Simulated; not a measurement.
# C2H4OSi: one molecule under many settings, part 2 of 2

Gaussian basis; the settings change from run to run.

### 7 wPBEh/6-31++G**

Set apart from the defaults: density fitting with cc-pVTZ-jkfit.

Contents of in.yaml:

```yaml
crystal:
  periodic: [false, false, false]
  atoms:
    - {symbol: C, position_ang: [-0.192482, 1.601689, -0.218418]}
    - {symbol: C, position_ang: [0.005496, 0.322160, 0.026940]}
    - {symbol: O, position_ang: [0.565590, -0.307698, 1.147807]}
    - {symbol: Si, position_ang: [0.105653, -1.450532, -0.009454]}
    - {symbol: H, position_ang: [-0.644613, 1.906910, -1.151791]}
    - {symbol: H, position_ang: [0.090496, 2.361883, 0.501499]}
    - {symbol: H, position_ang: [1.198409, -2.171972, -0.693166]}
    - {symbol: H, position_ang: [-1.036350, -2.319540, 0.340782]}
basis:
  gaussian: {orbitals: "6-31++G**", fitting: {mean_field: cc-pVTZ-jkfit}}
hamiltonian: {xc: {name: wPBEh}}
```

Command:

```bash
> dft run in.yaml --threads 2 --pin off --events-out ev --progress --plain --max-ram 4352MiB
```

Standard output:

```text
Functional definition: wPBEh
  name "wPBEh"
  cite "Heyd, Scuseria & Ernzerhof, J. Chem. Phys. 118, 8207 (2003) doi:10.1063/1.1564060"
  cite "Krukau, Vydrov, Izmaylov & Scuseria, J. Chem. Phys. 125, 224106 (2006) doi:10.1063/1.2404663"
  cite "Heyd & Scuseria, J. Chem. Phys. 120, 7274 (2004) doi:10.1063/1.1668634"
  cite "Ernzerhof & Perdew, J. Chem. Phys. 109, 3313 (1998) doi:10.1063/1.476928"
  cite "Perdew, Burke & Ernzerhof, Phys. Rev. Lett. 77, 3865 (1996) doi:10.1103/PhysRevLett.77.3865"
  parent pbe
  parameter a = 0.25
  parameter omega = 0.11/bohr
  exchange = wpbe_x - a*pbe_x_sr(omega) + a*exact_x_sr(omega)
  correlation = pbe_c
478 factors; integrals over basis functions are off by at most 1.7e-1 eV
478 factors; integrals over basis functions are off by at most 5.4e-7 eV
mean field evaluation 1: about -12046.4086 eV, gradient 5.8e1 eV
mean field evaluation 2: about -12027.5702 eV, gradient 1.0e2 eV
mean field evaluation 4: about -12054.3245 eV, gradient 1.2e1 eV
mean field evaluation 8: about -12054.6447 eV, gradient 2.4e-1 eV
mean field -12054.64479656 eV, -443.0000253417 hartree, gradient 3.1e-5 eV, S^2 0.000000; 0 other end points of the search recorded, 0 dependent functions left out
reference -12054.64488311 eV, -443.0000285224 hartree; 19, 19 occupied and 85, 85 virtual orbitals, 478 factors
Total energy: -12054.64488311 eV, -443.0000285224 hartree
```

It took 1.6 s on 2 threads of Arm Neoverse V1, shared host.

### 8 r2SCAN50/cc-pVTZ-DK

This run has atoms shaken by 0.15 Å, density fitting with cc-pVTZ-jkfit, D3(BJ) dispersion, relativity set to scalar.

Contents of in.yaml:

```yaml
crystal:
  periodic: [false, false, false]
  atoms:
    - {symbol: C, position_ang: [-0.148533, 1.460887, -0.105148]}
    - {symbol: C, position_ang: [-0.226603, 0.137102, 0.059877]}
    - {symbol: O, position_ang: [0.583041, -0.258290, 1.240185]}
    - {symbol: Si, position_ang: [0.351937, -1.499214, 0.212952]}
    - {symbol: H, position_ang: [-0.462384, 1.795523, -1.161251]}
    - {symbol: H, position_ang: [0.255492, 2.352354, 0.455083]}
    - {symbol: H, position_ang: [1.258514, -2.013161, -0.499744]}
    - {symbol: H, position_ang: [-1.147754, -2.577225, 0.362113]}
basis:
  gaussian: {orbitals: cc-pVTZ-DK, fitting: {mean_field: cc-pVTZ-jkfit}}
hamiltonian: {xc: {name: r2SCAN50}, dispersion: d3bj, pseudopotentials: {relativity: scalar}}
output: {forces: true}
```

Same command.

Standard output:

```text
Warning: the engine holds no damping parameters fitted to this dispersion correction and functional, so the run takes those fitted to r2scan50 beside the three-body term, which d3bj leaves out (hamiltonian.dispersion, under Limitations)
Functional definition: r2SCAN50
  name "r2SCAN50"
  cite "Bursch, Neugebauer, Ehlert & Grimme, J. Chem. Phys. 156, 134105 (2022) doi:10.1063/5.0086040"
  cite "Furness, Kaplan, Ning, Perdew & Sun, J. Phys. Chem. Lett. 11, 8208 (2020) doi:10.1021/acs.jpclett.0c02405"
  cite "Furness, Kaplan, Ning, Perdew & Sun, J. Phys. Chem. Lett. 11, 9248 (2020) doi:10.1021/acs.jpclett.0c03077"
  parent r2scan
  parameter a = 0.5
  parameter k0 = 0.174
  parameter k1 = 0.065
  parameter a1 = 4.9479
  exchange = (1 - a)*r2scan_x(k0 = k0, k1 = k1, a1 = a1) + a*exact_x
  correlation = r2scan_c
478 factors; integrals over basis functions are off by at most 7.6e-1 eV
mean field evaluation 1: about -12071.4959 eV, gradient 4.5e1 eV
mean field evaluation 2: about -12069.6995 eV, gradient 5.6e1 eV
mean field evaluation 4: about -12075.7763 eV, gradient 2.7e0 eV
mean field evaluation 8: about -12075.7949 eV, gradient 7.7e-2 eV
mean field evaluation 16: about -12075.7950 eV, gradient 1.2e-5 eV
mean field -12075.79496427 eV, -443.7772796693 hartree, gradient 1.2e-5 eV, S^2 0.000000; 0 other end points of the search recorded, 0 dependent functions left out
the calculation of the forces begins
reference -12075.79497095 eV, -443.7772799145 hartree; 19, 19 occupied and 161, 161 virtual orbitals, 478 factors
Total energy: -12075.84968405 eV, -443.7792905839 hartree
Relativity: scalar
Atom 0 at    -0.148533     1.460887    -0.105148 Å, force    -1.195601     0.666443    -3.798038 eV/Å
Atom 1 at    -0.226603     0.137102     0.059877 Å, force     2.466870     4.479631     1.538604 eV/Å
Atom 2 at     0.583041    -0.258290     1.240185 Å, force    -0.475422    -1.480180     0.298419 eV/Å
Atom 3 at     0.351937    -1.499214     0.212952 Å, force    -8.127723    -0.075378     3.215811 eV/Å
Atom 4 at    -0.462384     1.795523    -1.161251 Å, force     0.066052    -0.473505     1.995318 eV/Å
Atom 5 at     0.255492     2.352354     0.455083 Å, force    -0.491118    -2.144548    -0.012244 eV/Å
Atom 6 at     1.258514    -2.013161    -0.499744 Å, force     4.729223    -2.595086    -3.293903 eV/Å
Atom 7 at    -1.147754    -2.577225     0.362113 Å, force     3.027718     1.622622     0.056031 eV/Å
Dipole moment:     0.244466    -0.252056    -0.263827 e Å
```

Wall time 4.2 s (2 threads of Arm Neoverse V1, shared host).

Largest force 8.741 eV/Å, dipole 2.11 D.

### 9 CCSD(T)/STO-3G

This run has charge -1, multiplicity 2, atoms shaken by 0.08 Å.

Contents of in.yaml:

```yaml
crystal:
  periodic: [false, false, false]
  atoms:
    - {symbol: C, position_ang: [-0.132419, 1.658461, -0.141145]}
    - {symbol: C, position_ang: [-0.004854, 0.393529, 0.047849]}
    - {symbol: O, position_ang: [0.520522, -0.402671, 1.089162]}
    - {symbol: Si, position_ang: [0.179109, -1.683244, -0.050300]}
    - {symbol: H, position_ang: [-0.659118, 1.826730, -1.121809]}
    - {symbol: H, position_ang: [0.137000, 2.251311, 0.437323]}
    - {symbol: H, position_ang: [1.183728, -2.274725, -0.547672]}
    - {symbol: H, position_ang: [-1.039962, -2.224845, 0.367976]}
basis:
  gaussian: {orbitals: STO-3G}
total_charge: -1
magnetization: {spin_polarized: true, initial_magnetization: 1}
hamiltonian: {xc: {name: HF}}
correlation: {method: ccsd_t}
```

Launched as before.

Standard output:

```text
Functional definition: HF
  name "HF"
  cite "Fock, Z. Phys. 61, 126 (1930) doi:10.1007/BF01340294"
  parent pbe
  exchange = exact_x
  correlation = 0
363 factors; integrals over basis functions are off by at most 3.2e-5 eV
mean field evaluation 1: about -11866.5335 eV, gradient 1.1e1 eV
mean field evaluation 2: about -11866.6821 eV, gradient 1.1e1 eV
mean field evaluation 4: about -11867.7408 eV, gradient 1.6e0 eV
mean field evaluation 8: about -11867.7910 eV, gradient 1.6e-1 eV
mean field evaluation 16: about -11867.4667 eV, gradient 3.8e0 eV
mean field evaluation 32: about -11865.2543 eV, gradient 4.9e-1 eV
mean field -11867.79330285 eV, -436.1333596006 hartree, gradient 2.1e-6 eV, S^2 0.787296; 0 other end points of the search recorded, 0 dependent functions left out
8 core orbitals not correlated: weight in the atoms' cores, before any rotation towards them, 0.999 or more for the frozen orbitals, at most 0.000 for the correlated occupied ones
reference -11867.79330285 eV, -436.1333596006 hartree; 12, 11 occupied and 8, 9 virtual orbitals, 363 factors
second order -4.63726709 eV of doubles, -0.00000000 eV of singles
cycle   1  -5.33458670 eV  change   -7.0e-1 eV  update   9.6e-2
cycle   2  -5.71991667 eV  change   -3.9e-1 eV  update   3.8e-2
cycle   3  -5.84182287 eV  change   -1.2e-1 eV  update   1.9e-2
cycle   4  -5.85526813 eV  change   -1.3e-2 eV  update   8.2e-3
cycle   5  -5.85632031 eV  change   -1.1e-3 eV  update   3.4e-3
cycle   6  -5.85715867 eV  change   -8.4e-4 eV  update   1.6e-3
cycle   7  -5.85735091 eV  change   -1.9e-4 eV  update   6.7e-4
cycle   8  -5.85757961 eV  change   -2.3e-4 eV  update   3.3e-4
cycle   9  -5.85764486 eV  change   -6.5e-5 eV  update   2.1e-4
cycle  10  -5.85757963 eV  change    6.5e-5 eV  update   1.1e-4
cycle  11  -5.85759314 eV  change   -1.4e-5 eV  update   6.2e-5
cycle  12  -5.85758769 eV  change    5.4e-6 eV  update   2.8e-5
perturbative correction -0.16989167 eV, -0.0062434038 hartree
Total energy: -11873.82078222 eV, -436.3548653817 hartree
```

Run time: 0.5 s. Hardware: 2 threads of Arm Neoverse V1, shared host.

⟨S²⟩ 0.787, T1 0.018.

### 10 r2SCANh/cc-pVTZ-DK

Options: D3(BJ) dispersion.

Contents of in.yaml:

```yaml
crystal:
  periodic: [false, false, false]
  atoms:
    - {symbol: C, position_ang: [-0.192482, 1.601689, -0.218418]}
    - {symbol: C, position_ang: [0.005496, 0.322160, 0.026940]}
    - {symbol: O, position_ang: [0.565590, -0.307698, 1.147807]}
    - {symbol: Si, position_ang: [0.105653, -1.450532, -0.009454]}
    - {symbol: H, position_ang: [-0.644613, 1.906910, -1.151791]}
    - {symbol: H, position_ang: [0.090496, 2.361883, 0.501499]}
    - {symbol: H, position_ang: [1.198409, -2.171972, -0.693166]}
    - {symbol: H, position_ang: [-1.036350, -2.319540, 0.340782]}
basis:
  gaussian: {orbitals: cc-pVTZ-DK}
hamiltonian: {xc: {name: r2SCANh}, dispersion: d3bj}
output: {forces: true}
```

Same command.

Standard output:

```text
Warning: the engine holds no damping parameters fitted to this dispersion correction and functional, so the run takes those fitted to r2scanh beside the three-body term, which d3bj leaves out (hamiltonian.dispersion, under Limitations)
Functional definition: r2SCANh
  name "r2SCANh"
  cite "Bursch, Neugebauer, Ehlert & Grimme, J. Chem. Phys. 156, 134105 (2022) doi:10.1063/5.0086040"
  cite "Furness, Kaplan, Ning, Perdew & Sun, J. Phys. Chem. Lett. 11, 8208 (2020) doi:10.1021/acs.jpclett.0c02405"
  cite "Furness, Kaplan, Ning, Perdew & Sun, J. Phys. Chem. Lett. 11, 9248 (2020) doi:10.1021/acs.jpclett.0c03077"
  parent r2scan
  parameter a = 0.1
  parameter k0 = 0.174
  parameter k1 = 0.065
  parameter a1 = 4.9479
  exchange = (1 - a)*r2scan_x(k0 = k0, k1 = k1, a1 = a1) + a*exact_x
  correlation = r2scan_c
1006 factors; their error is unknown
mean field evaluation 1: about -12072.5690 eV, gradient 5.7e1 eV
mean field evaluation 2: about -12058.2985 eV, gradient 9.6e1 eV
mean field evaluation 4: about -12079.3057 eV, gradient 1.1e1 eV
mean field evaluation 8: about -12079.5701 eV, gradient 2.9e-2 eV
mean field evaluation 16: about -12079.5561 eV, gradient 1.2e-5 eV
mean field -12079.55613473 eV, -443.9155001339 hartree, gradient 1.3e-5 eV, S^2 0.000000; 0 other end points of the search recorded, 0 dependent functions left out
the calculation of the forces begins
reference -12079.55614495 eV, -443.9155005096 hartree; 19, 19 occupied and 161, 161 virtual orbitals, 1006 factors
Total energy: -12079.59704484 eV, -443.9170035529 hartree
Relativity: scalar
Atom 0 at    -0.192482     1.601689    -0.218418 Å, force    -0.009202     0.092244    -0.006547 eV/Å
Atom 1 at     0.005496     0.322160     0.026940 Å, force    -0.076423     0.127746    -0.145872 eV/Å
Atom 2 at     0.565590    -0.307698     1.147807 Å, force     0.121165     0.102636     0.275486 eV/Å
Atom 3 at     0.105653    -1.450532    -0.009454 Å, force    -0.070168    -0.240015    -0.186305 eV/Å
Atom 4 at    -0.644613     1.906910    -1.151791 Å, force     0.043080    -0.037243     0.087019 eV/Å
Atom 5 at     0.090496     2.361883     0.501499 Å, force    -0.019726    -0.071534    -0.052436 eV/Å
Atom 6 at     1.198409    -2.171972    -0.693166 Å, force    -0.015158     0.011749     0.024002 eV/Å
Atom 7 at    -1.036350    -2.319540     0.340782 Å, force     0.026431     0.014417     0.004653 eV/Å
Dipole moment:    -0.090907    -0.310086    -0.240706 e Å
```

It took 5.5 s on 2 threads of Arm Neoverse V1, shared host.

Largest force 0.318 eV/Å, dipole 1.94 D.

### 11 The runs in one table

```csv
level,charge,multiplicity,geometry,functions,energy (eV),time
PBE/aug-cc-pVDZ,0,1,relaxed,132,-12053.551,1.8 s
PBE0-DH/def2-SVPD,0,1,relaxed,119,-12047.649,7 s
B3LYP/STO-3G,0,1,shaken,28,-11904.158,0.5 s
RPBE/def2-TZVP,0,3,shaken,154,-12059.702,14 s
PBE-QIDH/cc-pVTZ-DK,-1,2,shaken,180,-12066.919,19 s
wPBEh/6-31++G**,0,1,relaxed,104,-12054.645,1.6 s
r2SCAN50/cc-pVTZ-DK,0,1,shaken,180,-12075.850,4.2 s
CCSD(T)/STO-3G,-1,2,shaken,28,-11873.821,0.5 s
r2SCANh/cc-pVTZ-DK,0,1,relaxed,180,-12079.597,5.5 s
```

### 12 Results

This closing draws on all 2 parts.

```
                                         quantity                      value
                                             runs                          9
                                         quickest        B3LYP/STO-3G, 0.5 s
                                          slowest  PBE-QIDH/cc-pVTZ-DK, 19 s
spread of total energies, same state and geometry                    31.9 eV
                  dipole, same state and geometry             1.94 to 2.15 D
```

In words: Run time spans a factor of 38, from B3LYP/STO-3G to PBE-QIDH/cc-pVTZ-DK. The jobs differ in tasks and options as well as level. The totals spread over 32 eV; they can't be compared across methods or bases. Some of these runs are scalar-relativistic and others not, which shifts the totals of all-electron atoms past neon by eV; core potentials, where a basis has them, take the core out of the total altogether. At the PBE0-D4/def2-TZVP geometry and in the same state, runs without warnings or point charges leave forces up to 0.88 eV/Å (PBE0-DH/def2-SVPD), against 8.7 eV/Å where the atoms were moved.
